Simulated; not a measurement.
**ZrZn: stress in a strained cell**

ZrZn is deformed so: equal xy, yz and zx engineering shear strains of +1 %. What stress and forces result, by LAPW, PAW and all-electron datasets made for the crystal?

Program: an electronic-structure code. Level of theory: DFT PBEsol, scalar-relativistic. These are calculated values, not measurements.

### Step 1. Starting point

It takes space group Pm-3m (No. 221, cubic). Conventional cell: a = 3.336 Å, b = 3.336 Å, c = 3.336 Å, α = 90.00°, β = 90.00°, γ = 90.00°. Zr (site symmetry m-3m) has 8 Zn at 2.89 Å as nearest neighbours. Zn (site symmetry m-3m) has 8 Zr at 2.89 Å as nearest neighbours.

Coordinates:

```xyz
2
Lattice="3.3360 0.0000 0.0000 0.0000 3.3360 0.0000 0.0000 0.0000 3.3360" Properties=species:S:1:pos:R:3 pbc="T T T"
Zr    1.6680    1.6680    1.6680
Zn    0.0000    0.0000    0.0000
```

Atoms are numbered in the order of the input: Zr1, Zn2.

### Step 2. The deformed structure

Space group Pm-3m before, R-3m after.

### Step 3. Full-potential LAPW

input.yaml reads:

```yaml
crystal:
  lattice:
    - [3.336, 0.01668, 0.01668]
    - [0.01668, 3.336, 0.01668]
    - [0.01668, 0.01668, 3.336]
  atoms:
    - { symbol: Zr, position: [0.5, 0.5, 0.5] }
    - { symbol: Zn, position: [0.0, 0.0, 0.0] }
kpoints:
  mp_grid: { grid: [10, 10, 10] }
  band_path:
    path:
      - [0.0, 0.0, 0.0]
      - [0.5, 0.5, 0.5]
      - [0.5098274679, 0.4901725321, 0.5]
      - [0.5, -0.4901725321, 0.4901725321]
      - [0.5, 0.0, 0.0]
      - [0.0, 0.0, 0.0]
      - [0.4950862661, -0.4950862661, 0.0]
      - [0.5049137339, 0.0, 0.4950862661]
      - [0.5, 0.0, 0.5]
    npoints: 5
scf:
  occupations: { method: fermi_dirac, width: 0.08 }
hamiltonian:
  xc: pbesol
  pseudopotentials: { kind: all_electron, lapw: { basis_error: 0.0005 } }
output:
  forces: true
  stress: true
  eigenvalues: true
```

Run with:

```sh
$ dft run input.yaml --threads 1 --pin off --max-ram 3072MiB --backend cpu --events-out ev --progress --plain --runs-dir out
```

The log of the run, cut to the lines that bear on the results:

```text
LAPW: plane waves up to 7.796 Å⁻¹, error target 5.0e-4 eV per atom; small_component_spin mean_spin; Zn in spheres of 1.455 Å, 20 of its electrons in bands, Dirac shells []; Zr in spheres of 1.424 Å, 28 of its electrons in bands, Dirac shells []
[...]
Pseudopotentials: kind: all_electron
Pseudopotential: Zr, LAPW, valence charge 28, Koelling and Harmon's equation, gaussian nucleus
Pseudopotential: Zn, LAPW, valence charge 20, Koelling and Harmon's equation, gaussian nucleus
Functional definition: PBEsol
[...]
Crystal: 2 atoms, lattice volume = 37.123 Å³
Basis set: ecut = 231.5435553710998 eV, 299 PW (Γ), exchange–correlation at level 2
Bands: 29, of which v1, the nominal top of the filled ones, is band 24 counted from 1 (23 counted from 0)
Symmetry: 12 space group operations
Space group: R-3m (ITA 166), of the structure as read, at distance tolerance 3.3e-5 Å
k-points: 116 of 1000
[...]
SCF iter   1: F=—  HF=-146707.875974 eV  |F-HF|=—  |Δ(HF+E_count)|=         —  Δρ=1.87e-2  dr2=1.12e-1  ethr=2.32e-4  ⟨swp⟩=2.8  Hψ=21540  notcnv=0
[...]
the basis was enlarged: its passes take 264.5 KiB over the memory plan, 1 of 1 planned eigensolver slots
[...]
SCF iter  10: F=-146707.428920 eV  HF=-146707.428920 eV  |F-HF|=3.87e-9  |Δ(HF+E_count)|=   4.43e-8  Δρ=4.97e-6  dr2=1.65e-8  ethr=3.31e-10  ⟨swp⟩=2.0  Hψ=10038  notcnv=0
[...]
the search or the solves at the SCF's close seem to have found levels that the self-consistency loop had missed (the run counts 1). By its estimate they hold under 1e-12 electrons; where the run keeps them, the occupations were computed again with them
NSCF: frozen V_eff on 41 k-points
SCF converged after 10 iterations
Free energy (F): -146707.428920 eV
[...]
E sigma→0 (E₀):  -146707.421698 eV
Entropy (-TS):   -0.014444 eV (-7.222 meV/atom)
Fermi energy:    15.299595 eV
[...]
--- Forces (eV/Å), atoms counted from 1 ---
  atom   1  Zr     0.00000000    -0.00000000    -0.00000000
  atom   2  Zn    -0.00000000     0.00000000     0.00000000
[...]
--- Stress (GPa, compression-positive) ---
       -4.219110      -0.649087      -0.649087
       -0.649087      -4.219110      -0.649087
       -0.649087      -0.649087      -4.219110
  P = ⅓ Tr σ = -4.2191 GPa (-42.191 kbar)
--- Band table (eV; the first three rows and the last of 116) ---
[...]
```

It took 25 s on 1 thread of Intel Xeon Platinum 8488C (Sapphire Rapids), shared host; peak memory 0.55 GiB.

Result: pressure -4.22 GPa; no gap.

### Step 4. Frozen-core PAW

input.yaml reads:

```yaml
crystal:
  lattice:
    - [3.336, 0.01668, 0.01668]
    - [0.01668, 3.336, 0.01668]
    - [0.01668, 0.01668, 3.336]
  atoms:
    - { symbol: Zr, position: [0.5, 0.5, 0.5] }
    - { symbol: Zn, position: [0.0, 0.0, 0.0] }
kpoints:
  mp_grid: { grid: [10, 10, 10] }
scf:
  occupations: { method: fermi_dirac, width: 0.08 }
hamiltonian:
  xc: pbesol
  pseudopotentials: { kind: paw }
output:
  forces: true
  stress: true
  eigenvalues: true
  efg: { contact_densities: true }
```

Run with:

```sh
$ dft run input.yaml --threads 1 --pin off --max-ram 3072MiB --backend cpu --events-out ev --progress --plain --runs-dir out
```

The log of the run, cut to the lines that bear on the results:

```text
Zr: output.efg is read without spin–orbit coupling, which moves field gradients at and beside such atoms by some per cent and up to a factor of two; PAW files take it under magnetization.noncollinear and magnetization.spin_orbit
[...]
Pseudopotentials: kind: paw
Pseudopotential: Zr, paw, valence charge 12, recommended cutoff 420 eV (normal)
Pseudopotential: Zn, paw, valence charge 12, recommended cutoff 420 eV (normal)
Functional definition: PBEsol
[...]
Crystal: 2 atoms, lattice volume = 37.123 Å³
Basis set: ecut = 420 eV, 739 PW (Γ), exchange–correlation on 48×48×48 points (8 copies of the dense FFT grid, shifted against one another)
Bands: 16, of which v1, the nominal top of the filled ones, is band 12 counted from 1 (11 counted from 0)
Symmetry: 12 space group operations
Space group: R-3m (ITA 166), of the structure as read, at distance tolerance 3.3e-5 Å
k-points: 116 of 1000
[...]
--- Forces (eV/Å), atoms counted from 1 ---
  atom   1  Zr    -0.00000000     0.00000000    -0.00000000
  atom   2  Zn     0.00000000    -0.00000000    -0.00000000
[...]
--- Stress (GPa, compression-positive) ---
       -4.230279      -0.649618      -0.649618
       -0.649618      -4.230279      -0.649618
       -0.649618      -0.649618      -4.230279
  P = ⅓ Tr σ = -4.2303 GPa (-42.303 kbar)
--- PAW observables at the nuclei: V_zz in 10²¹ V/m², potentials from the cell's mean, atoms counted from 1 ---
  atom   1  Zr V_zz =    +0.160164   η = 0.0000   by run symmetry: allowed
            electrostatic potential = -5927.635314 V   contact ρ = 489714.453554 e/Å³
  atom   2  Zn V_zz =    -0.031589   η = 0.0000   by run symmetry: allowed
            electrostatic potential = -3948.308010 V   contact ρ = 166289.358139 e/Å³
--- Band table (eV; the first three rows and the last of 116) ---
  k-point 0: bands = ["-35.7775", "-13.6685", "-13.6685", "-13.6541", "5.1500", "5.7846", "5.7846", "6.1097", "6.1097", "6.1340", "12.1528", "12.1528", "16.4616", "16.4616", "16.4903", "18.4766"]
[...]
```

It took 4.4 s on 1 thread of Intel Xeon Platinum 8488C (Sapphire Rapids), shared host; peak memory 0.47 GiB.

Result: pressure -4.23 GPa; no gap; Vzz Zr1 0.16 (η = 0.00), Zn2 -0.03 (η = 0.00) (10²¹ V/m²).

### Step 5. Datasets made for this crystal

Edit input.yaml of step 4 so:

```diff
@@ -14,3 +14,3 @@
   xc: pbesol
-  pseudopotentials: { kind: paw }
+  pseudopotentials: { kind: all_electron, datasets: crystal }
 output:
```

Run with:

```sh
$ dft run input.yaml --threads 1 --pin off --max-ram 3072MiB --backend cpu --events-out ev --progress --plain --runs-dir out
```

The log of the run, cut to the lines that bear on the results:

```text
[...]
band count auto-derived: 17 (N_el = 24.0; filled up to band 12; 16 by the electrons, moments and atoms)
Zr: output.efg is read without spin–orbit coupling, which moves field gradients at and beside such atoms by some per cent and up to a factor of two; PAW files take it under magnetization.noncollinear and magnetization.spin_orbit
[...]
Pseudopotentials: kind: all_electron
Pseudopotential: Zr, paw, valence charge 12, recommended cutoff 240 eV (normal), Koelling and Harmon's equation, gaussian nucleus
Pseudopotential: Zn, paw, valence charge 12, recommended cutoff 240 eV (normal), Koelling and Harmon's equation, gaussian nucleus
Functional definition: PBEsol
[...]
Crystal: 2 atoms, lattice volume = 37.123 Å³
Basis set: ecut = 240 eV, 305 PW (Γ), exchange–correlation on 36×36×36 points (8 copies of the dense FFT grid, shifted against one another)
[...]
--- Forces (eV/Å), atoms counted from 1 ---
  atom   1  Zr    -0.00000000    -0.00000000     0.00000000
  atom   2  Zn     0.00000000     0.00000000     0.00000000
[...]
--- Stress (GPa, compression-positive) ---
       -4.217799      -0.649214      -0.649214
       -0.649214      -4.217799      -0.649214
       -0.649214      -0.649214      -4.217799
  P = ⅓ Tr σ = -4.2178 GPa (-42.178 kbar)
--- PAW observables at the nuclei: V_zz in 10²¹ V/m², potentials from the cell's mean, atoms counted from 1 ---
  atom   1  Zr V_zz =    +0.165931   η = 0.0000   by run symmetry: allowed
            electrostatic potential = -5925.764780 V   contact ρ = 489776.735542 e/Å³
  atom   2  Zn V_zz =    -0.038413   η = 0.0000   by run symmetry: allowed
            electrostatic potential = -3946.814120 V   contact ρ = 166359.300052 e/Å³
--- Band table (eV; the first three rows and the last of 116) ---
  k-point 0: bands = ["-33.5083", "-11.3998", "-11.3998", "-11.3855", "7.4166", "8.0672", "8.0672", "8.3949", "8.3949", "8.4186", "14.4219", "14.4219", "18.7306", "18.7306", "18.7593"]
[...]
```

Run time: 12 s. Hardware: 1 thread of Intel Xeon Platinum 8488C (Sapphire Rapids), shared host; peak memory 0.54 GiB.

Result: pressure -4.22 GPa; no gap; Vzz Zr1 0.17 (η = 0.00), Zn2 -0.04 (η = 0.00) (10²¹ V/m²).

### Step 6. Stress and forces compared

Stress (GPa, compression positive):

```csv
method,xx,yy,zz,yz,xz,xy
LAPW,-4.22,-4.22,-4.22,-0.65,-0.65,-0.65
PAW,-4.23,-4.23,-4.23,-0.65,-0.65,-0.65
crystal datasets,-4.22,-4.22,-4.22,-0.65,-0.65,-0.65
```

| method | pressure (GPa) | Vzz Zr1 (10²¹ V/m²) | Vzz Zn2 (10²¹ V/m²) | SCF cycles, all passes |
| --- | --- | --- | --- | --- |
| LAPW | -4.22 | – | – | 10 |
| PAW | -4.23 | 0.16 | -0.03 | 6 |
| crystal datasets | -4.22 | 0.17 | -0.04 | 9 |

### Step 7. Results

```
                                 quantity                                              value
                                 pressure  LAPW -4.22, PAW -4.23, crystal datasets -4.22 GPa
largest shear or deviatoric stress (LAPW)                                           0.65 GPa
```

What this shows: The largest part of the stress beyond the pressure is 0.65 GPa in size; the atoms are carried along and not relaxed. No run of the undeformed cell stands beside it, so the pressure holds what the given cell had before the change. PAW: stress within 0.01 GPa of LAPW. Crystal datasets: stress within 0.01 GPa of LAPW.
